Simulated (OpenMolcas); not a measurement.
**Ir²⁺ among point charges: CASSCF levels and susceptibility**

How does a field of 6 point charges split the states of Ir²⁺, and what χT follows?

The numbers are computed with OpenMolcas 26.06 (state-averaged CASSCF, spin-orbit coupling by RASSI with atomic mean-field integrals), except any that are marked as measured or tabulated.

1 further run of the same task is left out (it didn't finish).

## (1) The system

| Item | Value |
| --- | --- |
| Species | Ir²⁺ (iridium, Z = 77, 75 electrons) |
| Basis | ANO-RCC-VTZP [8s7p5d3f1g], 84 functions |
| Scalar Hamiltonian | DKH2, point nucleus |
| Inactive shells | 1s 2s 2p 3s 3p 3d 4s 4p 4d 4f 5s 5p |
| Active space | 7 electrons in 5 orbitals (5d) |
| Some configurations of this space | 5d7 |
| Orbitals | optimised for each spin and parity, averaged over all roots |

Outer shells as boxes (Hund's rule):

5d7
```
5d [↑↓][↑↓][↑ ][↑ ][↑ ]
```

The ion sits among 6 point charges of -1.5 e arranged as a tetragonal octahedron (D4h), 1.77 Å from the ion, with the axial distance 1.628 Å. The active orbitals were held to one l.

Each step is its own input file, run in one work folder so that later steps find the files of earlier ones. Labels, J, g values, rates, χT and fits are worked out afterwards by a script from the matrices that RASSI stores. The input lists half of the charges; inversion (Group=XYZ) makes the rest.

## (2) One- and two-electron integrals

Input file a.inp:

```
&GATEWAY
Coord
1

Ir 0.0 0.0 0.0
Basis=ANO-RCC-VTZP
Group=XYZ
NoMove
AngMom=0.0 0.0 0.0
AMFI
XField
3 Angstrom 0
1.770000 0.000000 0.000000 -1.500000
0.000000 1.770000 0.000000 -1.500000
0.000000 0.000000 1.628400 -1.500000
&SEWARD
```

The log of the run:

```text
Basis set label: IR.ANO-RCC...8S7P5D3F1G.

      Electronic valence basis set:
      ------------------
      Associated Effective Charge  77.000000 au
      Associated Actual Charge     77.000000 au
      Nuclear Model: Point charge

      Shell  nPrim  nBasis  Cartesian Spherical Contaminant
         s      24       8        X
         p      21       7        X
         d      15       5                 X
         f      11       3                 X
         g       4       1                 X
                  Relativistic Douglas-Kroll-Hess integrals:
                    - DKH order of Hamiltonian: 2
                    - DKH order of Properties : 0
                  Atomic mean-field integrals
```

## (3) Reference wave functions, quartets of even parity, 10 roots

Input file a.inp:

```
&RASSCF
FileOrb=start.orb
Symmetry=1
Spin=4
nActEl=7 0 0
Inactive=15 19
Ras2=5 0
CIRoot=10 10 1
SDav=10
CIMx=300
Iter=120 100
PrWF=0.3
OrbListing=Nothing
MaxOrb=0
SupSym
1
25 4 5 6 7 8 10 11 12 13 14 16 17 18 19 20 24 25 26 27 28 29 30 31 32
33
0
LevShft=1.5
>>> COPY $Project.JobIph JOB001
```

start.orb holds the contracted functions of the basis, ordered by shell, or the orbitals of the step before.

The log of the run (excerpt; [...] marks lines left out):

```text
[...]
      Number of active orbitals                  5
[...]
      Spin quantum number                      1.5
[...]
      Active orbitals                            5   0
[...]
      Number of CSFs                            10
      Number of root(s) required                10
[...]
      Convergence after 13 iterations
[...]
      Natural orbitals and occupation numbers for root  1
      sym 1:   1.985277   1.014723   1.000000   1.985277   1.014723
      Natural orbitals and occupation numbers for root  2
      sym 1:   1.985277   1.985277   1.014723   1.014723   1.000000
      Natural orbitals and occupation numbers for root  3
      sym 1:   1.030849   1.969151   1.000000   1.969151   1.030849
::    RASSCF root number  1 Total energy: -17815.55995180
::    RASSCF root number  2 Total energy: -17815.55995180
::    RASSCF root number  3 Total energy: -17815.54777137
[...]
::    RASSCF root number  7 Total energy: -17815.43787227
::    RASSCF root number  8 Total energy: -17815.39294048
::    RASSCF root number  9 Total energy: -17815.39294048
::    RASSCF root number 10 Total energy: -17815.33750805
```

## (4) CASSCF: doublets of even parity, 40 roots

Input file a.inp:

```
&RASSCF
FileOrb=start.orb
Symmetry=1
Spin=2
nActEl=7 0 0
Inactive=15 19
Ras2=5 0
CIRoot=40 40 1
SDav=40
CIMx=300
Iter=120 100
PrWF=0.3
OrbListing=Nothing
MaxOrb=0
SupSym
1
25 4 5 6 7 8 10 11 12 13 14 16 17 18 19 20 24 25 26 27 28 29 30 31 32
33
0
>>> COPY $Project.JobIph JOB002
```

The log of the run (excerpt; [...] marks lines left out):

```text
[...]
      Number of active orbitals                  5
[...]
      Spin quantum number                      0.5
[...]
      Active orbitals                            5   0
[...]
      Number of CSFs                            40
      Number of root(s) required                40
[...]
      Convergence after  8 iterations
[...]
      Natural orbitals and occupation numbers for root  1
      sym 1:   1.992270   1.986716   0.027791   1.992270   1.000953
      Natural orbitals and occupation numbers for root  2
      sym 1:   1.977333   1.993381   1.000804   1.977333   0.051148
      Natural orbitals and occupation numbers for root  3
      sym 1:   1.991720   1.004923   0.095460   1.991720   1.916178
::    RASSCF root number  1 Total energy: -17815.58467124
::    RASSCF root number  2 Total energy: -17815.54976271
::    RASSCF root number  3 Total energy: -17815.50548233
[...]
::    RASSCF root number 27 Total energy: -17815.34498095
::    RASSCF root number 28 Total energy: -17815.33932699
::    RASSCF root number 29 Total energy: -17815.33932699
::    RASSCF root number 30 Total energy: -17815.33693400
```

## (5) RASSI: spin-orbit coupling between the states

Input file a.inp:

```
&RASSI
NrOfJobIphs=2 10 40
1 2 3 4 5 6 7 8 9 10
1 2 3 4 5 6 7 8 9 10 11 12 13 14 15 16 17 18 19 20 21 22 23 24 25 26 27
28 29 30 31 32 33 34 35 36 37 38 39 40
IphNames
JOB001
JOB002
EJob
SpinOrbit
DIPRint=1.0
SOCoupling=1000.0
Subsets=2
Property=9
'ANGMOM' 1 'ANGMOM' 2 'ANGMOM' 3 'MLTPL  1' 1 'MLTPL  1' 2 'MLTPL  1' 3
'AMFI' 1 'AMFI' 2 'AMFI' 3
SOProperty=3
'ANGMOM' 1 'ANGMOM' 2 'ANGMOM' 3
```

The log of the run:

```text
SPIN-FREE ENERGIES:
  (Shifted by EMIN (a.u.) =     -17815.5846712442)

 SF State       Relative EMIN(au)   Rel lowest level(eV)    D:o, cm**(-1)      L_eff

    11             0.0000000000        0.0000000000              0.0000         3.7
     2             0.0247194398        0.6726502238           5425.2899         2.7
     1             0.0247194398        0.6726502238           5425.2899         2.7
    12             0.0349085311        0.9499095228           7661.5370         3.7
     3             0.0368998693        1.0040965952           8098.5852         2.8
    13             0.0791889143        2.1548401334          17379.9578         3.6
    14             0.0810371869        2.2051341934          17785.6067         4.3
    15             0.0810371869        2.2051341934          17785.6067         4.3
    16             0.0974741572        2.6524069400          21393.1047         4.3
    17             0.0996299013        2.7110677260          21866.2359         2.9
    18             0.0996299021        2.7110677481          21866.2360         2.9
    19             0.1098599005        2.9894401868          24111.4612         3.2
    20             0.1098599005        2.9894401868          24111.4612         3.2
     5             0.1205542930        3.2804494299          26458.6090         2.8
     4             0.1205542930        3.2804494299          26458.6090         2.8
    21             0.1258504951        3.4245664310          27620.9910         2.8
     6             0.1415745232        3.8524390347          31072.0163         2.9
     7             0.1467989757        3.9946036289          32218.6511         1.2
    22             0.1738615346        4.7310133701          38158.1962         4.0
    23             0.1738615346        4.7310133701          38158.1962         4.0
    24             0.1747367599        4.7548294642          38350.2860         3.9
    25             0.1840636072        5.0086259090          40397.2923         4.0
    26             0.1840636072        5.0086259090          40397.2923         4.0
    27             0.1844754312        5.0198322108          40487.6773         3.6
    28             0.1885345343        5.1302860324          41378.5474         4.3
    29             0.1892956513        5.1509970826          41545.5933         4.2
     9             0.1917307593        5.2172597455          42080.0377         1.4
     8             0.1917307593        5.2172597455          42080.0377         1.4
    30             0.1986744714        5.4062077784          43604.0064         2.9
    31             0.1986744714        5.4062077784          43604.0064         2.9
    32             0.2016374900        5.4868356216          44254.3138         3.6
    33             0.2053108777        5.5867935945          45060.5292         2.9
    34             0.2124152678        5.7801138964          46619.7626         3.6
    35             0.2368951303        6.4462448904          51992.4714         2.5
    36             0.2396902959        6.5223052225          52605.9393         3.7
    37             0.2396902959        6.5223052225          52605.9393         3.7
    38             0.2453442572        6.6761573451          53846.8404         3.5
    39             0.2453442572        6.6761573451          53846.8404         3.5
    10             0.2471631909        6.7256530534          54246.0502         2.9
    40             0.2477372398        6.7412737193          54372.0394         2.9
Eigenvalues of complex Hamiltonian:
   -----------------------------------
  (Shifted by EMIN (a.u.) =     -17815.5846712442)

 SO State       Relative EMIN(au)   Rel lowest level(eV)    D:o, cm**(-1)     J-value

     1            -0.0204390989        0.0000000000              0.0000         3.1
     2            -0.0204390989        0.0000000000              0.0000         3.1
     3             0.0012220706        0.5894304485           4754.0772         2.1
     4             0.0012220706        0.5894304485           4754.0772         2.1
     5             0.0085377184        0.7884993661           6359.6763         3.7
     6             0.0085377184        0.7884993661           6359.6763         3.7
     7             0.0132776534        0.9174795675           7399.9718         2.5
     8             0.0132776534        0.9174795675           7399.9718         2.5
     9             0.0166230870        1.0085134550           8134.2096         3.4
    10             0.0166230870        1.0085134550           8134.2096         3.4
    11             0.0358007450        1.5303641150          12343.2190         2.5
    12             0.0358007450        1.5303641150          12343.2190         2.5
    13             0.0399551687        1.6434117421          13255.0096         2.8
    14             0.0399551687        1.6434117421          13255.0096         2.8
    15             0.0530737600        2.0003867954          16134.2076         2.8
    16             0.0530737600        2.0003867954          16134.2076         2.8
    17             0.0595786322        2.1773933867          17561.8620         3.2
    18             0.0595786322        2.1773933867          17561.8620         3.2
    19             0.0728514142        2.5385641846          20474.9010         3.0
    20             0.0728514142        2.5385641846          20474.9010         3.0
    21             0.0779084469        2.6761730546          21584.7914         3.7
    22             0.0779084469        2.6761730546          21584.7914         3.7
    23             0.0835440857        2.8295265971          22821.6711         3.3
    24             0.0835440857        2.8295265971          22821.6711         3.3
    25             0.0901958431        3.0105301392          24281.5631         2.5
    26             0.0901958431        3.0105301392          24281.5631         2.5
    27             0.0935143537        3.1008314115          25009.8920         2.8
    28             0.0935143537        3.1008314115          25009.8920         2.8
    29             0.1014478602        3.3167131227          26751.0954         2.5
    30             0.1014478602        3.3167131227          26751.0954         2.5
    31             0.1042007602        3.3916233477          27355.2871         2.7
    32             0.1042007602        3.3916233477          27355.2871         2.7
    33             0.1137259809        3.6508178063          29445.8314         2.4
    34             0.1137259809        3.6508178063          29445.8314         2.4
    35             0.1217131578        3.8681599614          31198.8141         2.6
    36             0.1217131578        3.8681599614          31198.8141         2.6
    37             0.1232648149        3.9103827031          31539.3635         2.9
    38             0.1232648149        3.9103827031          31539.3635         2.9
    39             0.1250235977        3.9582416204          31925.3717         2.6
    40             0.1250235977        3.9582416204          31925.3717         2.6
    41             0.1326513811        4.1658041804          33599.4767         2.9
Weights of the five most important spin-orbit-free states for each spin-orbit state.

 SO State  Total energy (au)           Spin-free states, spin, and weights
 -------------------------------------------------------------------------------------------------------
    1        -0.020439      11 0.5  0.7229    2 1.5  0.1060    1 1.5  0.1060   13 0.5  0.0242   17 0.5  0.0105
    2        -0.020439      11 0.5  0.7229    2 1.5  0.1060    1 1.5  0.1060   13 0.5  0.0242   17 0.5  0.0105
    3         0.001222       1 1.5  0.3824    2 1.5  0.3824   12 0.5  0.1805    4 1.5  0.0098    5 1.5  0.0098
    4         0.001222       1 1.5  0.3824    2 1.5  0.3824   12 0.5  0.1805    4 1.5  0.0098    5 1.5  0.0098
    5         0.008538       3 1.5  0.4695   12 0.5  0.1708    2 1.5  0.1517    1 1.5  0.1517   24 0.5  0.0102
    6         0.008538       3 1.5  0.4695   12 0.5  0.1708    2 1.5  0.1517    1 1.5  0.1517   24 0.5  0.0102
    7         0.013278       1 1.5  0.3336    2 1.5  0.3336   12 0.5  0.1815    3 1.5  0.0687   16 0.5  0.0195
    8         0.013278       1 1.5  0.3336    2 1.5  0.3336   12 0.5  0.1815    3 1.5  0.0687   16 0.5  0.0195
    9         0.016623       3 1.5  0.3245    2 1.5  0.2726    1 1.5  0.2726   11 0.5  0.0248   14 0.5  0.0233
   10         0.016623       3 1.5  0.3245    2 1.5  0.2726    1 1.5  0.2726   11 0.5  0.0248   14 0.5  0.0233
   11         0.035801       1 1.5  0.3070    2 1.5  0.3070    3 1.5  0.2802   11 0.5  0.0468   13 0.5  0.0133
   12         0.035801       1 1.5  0.3070    2 1.5  0.3070    3 1.5  0.2802   11 0.5  0.0468   13 0.5  0.0133
```

These steps took 43 s in all on 1 thread, shared host.

States without spin-orbit coupling:

| state | degeneracy | E (cm-1) | free-ion L (%) |
| --- | --- | --- | --- |
| 2B1 | 1 | 0 | G (43) |
| 4E | 2 | 5425 | F (88) |
| 2A1 | 1 | 7662 | G (45) |
| 4A2 | 1 | 8099 | F (91) |
| 2B2 | 1 | 17380 | G (47) |
| 2E | 2 | 17786 | H (51) |
| 2A2 | 1 | 21393 | H (50) |
| 2E | 2 | 21866 | P (39) |
| 2E | 2 | 24111 | G (48) |
| 4E | 2 | 26459 | F (94) |
| 2A2 | 1 | 27621 | P (55) |
| 4B2 | 1 | 31072 | F (100) |
| 4A2 | 1 | 32219 | P (91) |
| 2E | 2 | 38158 | H (60) |
| 2A1 | 1 | 38350 | G (93) |
| 2E | 2 | 40397 | H (45) |
| 2B1 | 1 | 40488 | H (45) |
| 2B2 | 1 | 41379 | H (63) |
| 2A2 | 1 | 41546 | H (66) |
| 4E | 2 | 42080 | P (82) |
| 2E | 2 | 43604 | D (45) |
| 2A1 | 1 | 44254 | D (49) |
| 2B2 | 1 | 45061 | F (39) |
| 2A2 | 1 | 46620 | F (43) |

With spin-orbit coupling:

```tsv
E (cm-1)	Degeneracy	Label	2S+1	g
0.0	2	E3/2	2	2.68 2.68 3.31
4754	2	E1/2	4	1.97 1.97 7.80
6360	2	E1/2	4	0.36 4.72 4.72
7400	2	E1/2	4	1.47 2.11 2.11
8134	2	E3/2	4	1.33 1.33 2.32
12343	2	E3/2	4	0.44 0.44 1.10
13255	2	E3/2	4	0.30 1.45 1.45
16134	2	E1/2	4	0.80 2.68 2.68
17562	2	E3/2	2	0.67 2.25 2.25
20475	2	E1/2	2	1.03 1.03 2.67
21585	2	E3/2	2	0.01 0.01 1.24
22822	2	E1/2	2	0.07 0.07 3.30
24282	2	E3/2	2	0.39 0.39 1.89
25010	2	E1/2	2	2.54 2.54 2.69
26751	2	E3/2	2	0.36 0.36 0.72
27355	2	E1/2	2	0.07 0.07 0.42
29446	2	E1/2	4	1.27 1.27 4.40
31199	2	E1/2	2	0.36 0.65 0.65
31539	2	E1/2	4	1.98 2.21 2.21
31925	2	E3/2	4	0.87 2.45 2.45
33599	2	E3/2	4	1.93 2.53 2.53
35785	2	E3/2	4	0.78 3.17 3.17
36431	2	E1/2	4	1.30 1.30 3.82
37318	2	E1/2	4	1.20 1.82 1.82
```

The table of states holds 24 of 37 computed; the rest, higher up, is left out. Principal g values are given for doublets only; a zero marks a field direction without first-order Zeeman splitting.

Powder χT (cm³ K/mol): 0.79 at 2 K, 0.79 at 5 K, 0.79 at 10 K, 0.79 at 20 K, 0.80 at 50 K, 0.81 at 100 K, 0.82 at 150 K, 0.83 at 200 K, 0.84 at 250 K, 0.85 at 300 K.

## (6) Outcome

```
                                            quantity                              value
                                              method                             CASSCF
                              spin-free ground state    2B1, 1-fold in its orbital part
first state of the same spin within the active space                   2A1 at 7660 cm⁻¹
                                        lowest level  2-fold E3/2, g = 2.68, 2.68, 3.31
                                          next level                        4754.1 cm⁻¹
                                         χT at 300 K                     0.85 cm³ K/mol
                           effective moment at 300 K                            2.61 μB
```

The spin-free ground state (2B1) comes to 43 % from free-ion G terms and has less than the highest spin computed. χT at 300 K is 0.85, against 0.38 cm³ K/mol for the spin alone, so orbital moment adds to it. The field of point charges can differ much from that of real complexes. With metal d orbitals alone active, the gaps between spin states are rough; where two lie within a few thousand cm-1, their order is open. Point charges carry no covalency, so the field is a model and not that of real ligands.
